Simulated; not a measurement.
# CH₅ClNSTa: single points with varied inputs, part 2 of 2

Gaussian basis; the settings change from run to run. Earlier steps stand in the parts before.

### Step 6. r2SCAN50/def2-SVPD

Options: relativity set to scalar.

in.yaml reads:

```yaml
crystal:
  periodic: [false, false, false]
  atoms:
    - {symbol: C, position_ang: [-1.429252, -0.610323, -0.016686]}
    - {symbol: Ta, position_ang: [0.349193, 0.447493, -0.572054]}
    - {symbol: N, position_ang: [1.594549, 0.178229, 0.904726]}
    - {symbol: S, position_ang: [1.139876, -0.606193, -2.275629]}
    - {symbol: Cl, position_ang: [-0.233319, 2.644556, -0.951054]}
    - {symbol: H, position_ang: [-1.852851, -0.179776, 0.898981]}
    - {symbol: H, position_ang: [-1.248809, -1.674906, 0.149741]}
    - {symbol: H, position_ang: [-2.170147, -0.515089, -0.818857]}
    - {symbol: H, position_ang: [1.492459, 0.635153, 1.802598]}
    - {symbol: H, position_ang: [2.441602, -0.370344, 0.881235]}
basis:
  gaussian: {orbitals: def2-SVPD}
hamiltonian: {xc: {name: r2SCAN50}, pseudopotentials: {relativity: scalar}}
output: {forces: true}
```

Command:

```sh
> dft run in.yaml --threads 2 --pin off --events-out ev --progress --plain --max-ram 32768MiB --backend cpu
```

Output:

```text
Functional definition: r2SCAN50
  name "r2SCAN50"
  cite "Bursch, Neugebauer, Ehlert & Grimme, J. Chem. Phys. 156, 134105 (2022) doi:10.1063/5.0086040"
  cite "Furness, Kaplan, Ning, Perdew & Sun, J. Phys. Chem. Lett. 11, 8208 (2020) doi:10.1021/acs.jpclett.0c02405"
  cite "Furness, Kaplan, Ning, Perdew & Sun, J. Phys. Chem. Lett. 11, 9248 (2020) doi:10.1021/acs.jpclett.0c03077"
  parent r2scan
  parameter a = 0.5
  parameter k0 = 0.174
  parameter k1 = 0.065
  parameter a1 = 4.9479
  exchange = (1 - a)*r2scan_x(k0 = k0, k1 = k1, a1 = a1) + a*exact_x
  correlation = r2scan_c
1601 factors; integrals over basis functions are off by at most 1.2e-3 eV
mean field evaluation 1: about -27561.5361 eV, gradient 5.8e1 eV
mean field evaluation 2: about -27549.0058 eV, gradient 9.6e1 eV
mean field evaluation 4: about -27568.9912 eV, gradient 5.9e0 eV
mean field evaluation 8: about -27569.2206 eV, gradient 8.3e-1 eV
mean field evaluation 16: about -27569.2222 eV, gradient 6.4e-4 eV
mean field -27569.22224521 eV, -1013.1502304213 hartree, gradient 6.4e-5 eV, S^2 0.000000; 0 other end points of the search recorded, 0 dependent functions left out
the calculation of the forces begins
reference -27569.22225728 eV, -1013.1502308650 hartree; 32, 32 occupied and 137, 137 virtual orbitals, 1601 factors
Total energy: -27569.22225728 eV, -1013.1502308650 hartree
Relativity: scalar
Atom 0 at    -1.429252    -0.610323    -0.016686 Å, force     0.111444     0.079479    -0.040576 eV/Å
Atom 1 at     0.349193     0.447493    -0.572054 Å, force     0.137261    -0.429602    -0.048825 eV/Å
Atom 2 at     1.594549     0.178229     0.904726 Å, force     0.017322     0.023395     0.066245 eV/Å
Atom 3 at     1.139876    -0.606193    -2.275629 Å, force    -0.128562     0.148403     0.272914 eV/Å
Atom 4 at    -0.233319     2.644556    -0.951054 Å, force    -0.047051     0.143298    -0.009649 eV/Å
Atom 5 at    -1.852851    -0.179776     0.898981 Å, force     0.025774    -0.013928    -0.048503 eV/Å
Atom 6 at    -1.248809    -1.674906     0.149741 Å, force     0.002350     0.043267    -0.010901 eV/Å
Atom 7 at    -2.170147    -0.515089    -0.818857 Å, force     0.040552    -0.000381     0.040969 eV/Å
Atom 8 at     1.492459     0.635153     1.802598 Å, force     0.013508    -0.101355    -0.212736 eV/Å
Atom 9 at     2.441602    -0.370344     0.881235 Å, force    -0.172598     0.107423    -0.008937 eV/Å
Dipole moment:     0.015341    -0.035205     0.821722 e Å
```

Wall time 30 s (2 threads of AMD EPYC 7R13, shared host).

Largest force 0.454 eV/Å, dipole 3.95 D.

### Step 7. PBE-QIDH/def2-TZVPP

Options: charge +1, multiplicity 2.

in.yaml, as its differences from that of step 6:

```diff
@@ -14,4 +14,5 @@
 basis:
-  gaussian: {orbitals: def2-SVPD}
-hamiltonian: {xc: {name: r2SCAN50}, pseudopotentials: {relativity: scalar}}
-output: {forces: true}
+  gaussian: {orbitals: def2-TZVPP}
+total_charge: 1
+magnetization: {spin_polarized: true, initial_magnetization: 1}
+hamiltonian: {xc: {name: PBE-QIDH}}
```

Command:

```sh
> dft run in.yaml --threads 2 --pin off --events-out ev --progress --plain --max-ram 32768MiB --backend cuda --devices 0, --max-vram 18GiB
```

Output:

```text
Functional definition: PBE-QIDH
  name "PBE-QIDH"
  cite "Brémond, Sancho-García, Pérez-Jiménez & Adamo, J. Chem. Phys. 141, 031101 (2014) doi:10.1063/1.4890314"
  cite "Perdew, Burke & Ernzerhof, Phys. Rev. Lett. 77, 3865 (1996) doi:10.1103/PhysRevLett.77.3865"
  parameter a = 3^(-1/3)
  parameter c = 1/3
  exchange = (1 - a)*pbe_x + a*exact_x
  correlation = (1 - c)*pbe_c + c*(mp2_os + mp2_ss)
1613 factors; integrals over basis functions are off by at most 1.0e-3 eV
mean field evaluation 1: about -27475.1095 eV, gradient 4.9e1 eV
mean field evaluation 2: about -27475.3202 eV, gradient 4.9e1 eV
mean field evaluation 4: about -27484.7541 eV, gradient 1.1e1 eV
mean field evaluation 8: about -27485.3171 eV, gradient 1.4e0 eV
mean field evaluation 16: about -27485.3342 eV, gradient 6.3e-2 eV
mean field evaluation 32: about -27485.3405 eV, gradient 9.5e-4 eV
mean field evaluation 64: about -27484.2784 eV, gradient 7.9e-2 eV
mean field -27485.34053571 eV, -1010.0676344543 hartree, gradient 4.8e-6 eV, S^2 0.759130; 5 other end points of the search recorded, 0 dependent functions left out
12 core orbitals not correlated: weight in the atoms' cores, before any rotation towards them, 1.000 or more for the frozen orbitals, at most 0.000 for the correlated occupied ones
reference -27485.34054874 eV, -1010.0676349334 hartree; 20, 19 occupied and 240, 241 virtual orbitals, 1613 factors
second order -34.65458255 eV of doubles, -0.00000000 eV of singles
Total energy: -27496.89207626 eV, -1010.4921457397 hartree
```

Wall time 35 s (1 × H100 (card shared with other runs) with 2 threads of AMD EPYC 7R13, shared host); peak host memory 1.2 GiB.

⟨S²⟩ 0.759.

### Step 8. B97M-V/def2-SVP

Set apart from the defaults: relativity set to scalar.

in.yaml, as its differences from that of step 7:

```diff
@@ -14,5 +14,4 @@
 basis:
-  gaussian: {orbitals: def2-TZVPP}
-total_charge: 1
-magnetization: {spin_polarized: true, initial_magnetization: 1}
-hamiltonian: {xc: {name: PBE-QIDH}}
+  gaussian: {orbitals: def2-SVP}
+hamiltonian: {xc: {name: B97M-V}, pseudopotentials: {relativity: scalar}}
+output: {forces: true}
```

Command:

```sh
> dft run in.yaml --threads 2 --pin off --events-out ev --progress --plain --max-ram 32768MiB --backend cpu
```

Output:

```text
Functional definition: B97M-V
  name "B97M-V"
  cite "Mardirossian & Head-Gordon, J. Chem. Phys. 142, 074111 (2015) doi:10.1063/1.4907719"
  cite "Becke, J. Chem. Phys. 107, 8554 (1997) doi:10.1063/1.475007"
  cite "Vydrov & Van Voorhis, J. Chem. Phys. 133, 244103 (2010) doi:10.1063/1.3521275"
  # Of w^i u^j: cxij and so on, Table III.
  parameter cx00 = 1.000
  parameter cx01 = 1.308
  parameter cx02 = 1.901
  parameter cx10 = 0.416
  parameter cx11 = 3.070
  parameter css00 = 1.000
  parameter css02 = -1.855
  parameter css10 = -5.668
  parameter css32 = -20.497
  parameter css42 = -20.364
  parameter cos00 = 1.000
  parameter cos01 = 1.573
  parameter cos03 = -6.298
  parameter cos10 = 2.535
  parameter cos32 = -6.427
  parameter b = 6.0
  parameter c = 0.01
  gx(w, u) = cx00 + cx01*u + cx02*u^2 + (cx10 + cx11*u)*w
  gss(w, u) = css00 + css02*u^2 + css10*w + (css32*w^3 + css42*w^4)*u^2
  gos(w, u) = cos00 + cos01*u + cos03*u^3 + cos10*w + cos32*w^3*u^2
  exchange = spin_sum(e_x_unif_s*gx(b97_w, b97_u_x))
  correlation = spin_sum(e_c_pw_mod_same_spin*gss(b97_w, b97_u_same))
      + integral(e_c_pw_mod_opposite_spin*gos(b97_w_opposite, b97_u_opposite)) + vv10(b, c)
1324 factors; their error is unknown
mean field evaluation 1: about -27556.1993 eV, gradient 7.5e1 eV
mean field evaluation 2: about -27488.3148 eV, gradient 1.7e2 eV
mean field evaluation 4: about -27565.2101 eV, gradient 3.7e1 eV
mean field evaluation 8: about -27569.0157 eV, gradient 3.3e-1 eV
mean field evaluation 16: about -27568.9456 eV, gradient 2.9e-3 eV
mean field -27568.94564750 eV, -1013.1400656432 hartree, gradient 2.2e-5 eV, S^2 0.000000; 0 other end points of the search recorded, 0 dependent functions left out
the calculation of the forces begins
reference -27568.94573607 eV, -1013.1400688979 hartree; 32, 32 occupied and 89, 89 virtual orbitals, 1324 factors
Total energy: -27568.94573607 eV, -1013.1400688979 hartree
Relativity: scalar
Atom 0 at    -1.429252    -0.610323    -0.016686 Å, force     0.142009     0.099639    -0.036681 eV/Å
Atom 1 at     0.349193     0.447493    -0.572054 Å, force    -0.228123    -0.070435     0.170874 eV/Å
Atom 2 at     1.594549     0.178229     0.904726 Å, force     0.009403    -0.049435    -0.006833 eV/Å
Atom 3 at     1.139876    -0.606193    -2.275629 Å, force     0.167923    -0.229032    -0.355685 eV/Å
Atom 4 at    -0.233319     2.644556    -0.951054 Å, force    -0.122897     0.408455    -0.078445 eV/Å
Atom 5 at    -1.852851    -0.179776     0.898981 Å, force    -0.071791     0.040542     0.123279 eV/Å
Atom 6 at    -1.248809    -1.674906     0.149741 Å, force    -0.006980    -0.166089     0.026717 eV/Å
Atom 7 at    -2.170147    -0.515089    -0.818857 Å, force    -0.113073    -0.005694    -0.099127 eV/Å
Atom 8 at     1.492459     0.635153     1.802598 Å, force     0.047950     0.041950     0.160837 eV/Å
Atom 9 at     2.441602    -0.370344     0.881235 Å, force     0.175579    -0.069901     0.095065 eV/Å
Dipole moment:     0.052380    -0.026172     0.819693 e Å
```

Wall time 19 s (2 threads of AMD EPYC 7R13, shared host).

Largest force 0.455 eV/Å, dipole 3.95 D.

### Step 9. CCSD/x2c-TZVPPall

Options: atoms shaken by 0.03 Å.

in.yaml reads:

```yaml
crystal:
  periodic: [false, false, false]
  atoms:
    - {symbol: C, position_ang: [-1.379559, -0.608211, -0.045750]}
    - {symbol: Ta, position_ang: [0.371170, 0.430466, -0.573230]}
    - {symbol: N, position_ang: [1.600201, 0.173794, 0.904824]}
    - {symbol: S, position_ang: [1.130418, -0.535763, -2.220850]}
    - {symbol: Cl, position_ang: [-0.244416, 2.670217, -0.916638]}
    - {symbol: H, position_ang: [-1.826188, -0.183232, 0.885737]}
    - {symbol: H, position_ang: [-1.252841, -1.639692, 0.107606]}
    - {symbol: H, position_ang: [-2.156259, -0.502713, -0.813309]}
    - {symbol: H, position_ang: [1.516953, 0.633418, 1.820231]}
    - {symbol: H, position_ang: [2.400729, -0.366680, 0.873032]}
basis:
  gaussian: {orbitals: x2c-TZVPPall}
hamiltonian: {xc: {name: HF}}
correlation: {method: ccsd}
```

Command:

```sh
> dft run in.yaml --threads 2 --pin off --events-out ev --progress --plain --max-ram 32768MiB --backend cuda --devices 0, --max-vram 18GiB
```

Output:

```text
Functional definition: HF
  name "HF"
  cite "Fock, Z. Phys. 61, 126 (1930) doi:10.1007/BF01340294"
  parent pbe
  exchange = exact_x
  correlation = 0
2074 factors; integrals over basis functions are off by at most 9.5e-4 eV
mean field evaluation 1: about -450530.5689 eV, gradient 5.2e1 eV
mean field evaluation 2: about -450530.6667 eV, gradient 5.2e1 eV
mean field evaluation 4: about -450536.2568 eV, gradient 1.0e1 eV
mean field evaluation 8: about -450536.4342 eV, gradient 7.6e-1 eV
mean field evaluation 16: about -450536.4367 eV, gradient 3.1e-6 eV
mean field -450536.43669758 eV, -16556.9086640710 hartree, gradient 3.1e-6 eV, S^2 0.000000; 0 other end points of the search recorded, 0 dependent functions left out
35 core orbitals not correlated: weight in the atoms' cores, before any rotation towards them, 1.000 or more for the frozen orbitals, at most 0.000 for the correlated occupied ones
reference -450536.43669758 eV, -16556.9086640710 hartree; 27, 27 occupied and 251, 251 virtual orbitals, 2074 factors
second order -36.32697981 eV of doubles, -0.00000000 eV of singles
cycle   1  -34.85908374 eV  change     1.5e0 eV  update   2.2e-1
cycle   2  -36.05723698 eV  change    -1.2e0 eV  update   1.1e-1
cycle   3  -36.38899893 eV  change   -3.3e-1 eV  update   3.7e-2
cycle   4  -36.37342251 eV  change    1.6e-2 eV  update   1.4e-2
cycle   5  -36.36003070 eV  change    1.3e-2 eV  update   5.2e-3
cycle   6  -36.36168391 eV  change   -1.7e-3 eV  update   2.2e-3
cycle   7  -36.36139753 eV  change    2.9e-4 eV  update   8.8e-4
cycle   8  -36.36143386 eV  change   -3.6e-5 eV  update   3.6e-4
cycle   9  -36.36173996 eV  change   -3.1e-4 eV  update   1.4e-4
cycle  10  -36.36177659 eV  change   -3.7e-5 eV  update   6.0e-5
Total energy: -450572.79847417 eV, -16558.2449347136 hartree
Relativity: scalar
```

Run time: 17 s. Hardware: 1 × H100 (card shared with other runs) with 2 threads of AMD EPYC 7R13, shared host; peak host memory 0.87 GiB.

T1 0.017.

### Step 10. All runs side by side

| level | charge | multiplicity | geometry | functions | energy (eV) | time |
| --- | --- | --- | --- | --- | --- | --- |
| B2PLYP/def2-TZVP | 0 | 1 | scaled | 206 | -27511.649 | 68 s |
| rPW86-PBE/def2-TZVPP | 0 | 3 | shaken | 272 | -27550.836 | 81 s |
| revPBE0/def2-mTZVPP | 0 | 1 | scaled | 158 | -27516.823 | 16 s |
| LC-wPBE/x2c-TZVPPall | 0 | 1 | relaxed | 313 | -450721.284 | 30 s |
| r2SCAN50/def2-SVPD | 0 | 1 | relaxed | 169 | -27569.222 | 30 s |
| PBE-QIDH/def2-TZVPP | 1 | 2 | relaxed | 272 | -27496.892 | 35 s |
| B97M-V/def2-SVP | 0 | 1 | relaxed | 121 | -27568.946 | 19 s |
| CCSD/x2c-TZVPPall | 0 | 1 | shaken | 313 | -450572.798 | 17 s |

### Step 11. Outcome

The summary covers parts 1 to 2.

| quantity | value |
| --- | --- |
| runs | 8 |
| quickest | revPBE0/def2-mTZVPP, 16 s |
| slowest | rPW86-PBE/def2-TZVPP, 81 s |
| spread of total energies, same state and geometry | 423152.3 eV |
| dipole, same state and geometry | 3.95 to 3.95 D |

In words: Run time spans a factor of 5, from revPBE0/def2-mTZVPP to rPW86-PBE/def2-TZVPP. The jobs differ in tasks and options as well as level. The totals spread over 423152 eV; they can't be compared across methods or bases. At the PBE0-D4/def2-TZVP geometry and in the same state, runs without warnings or point charges leave forces up to 0.46 eV/Å (B97M-V/def2-SVP), against 4.9 eV/Å where the atoms were moved.
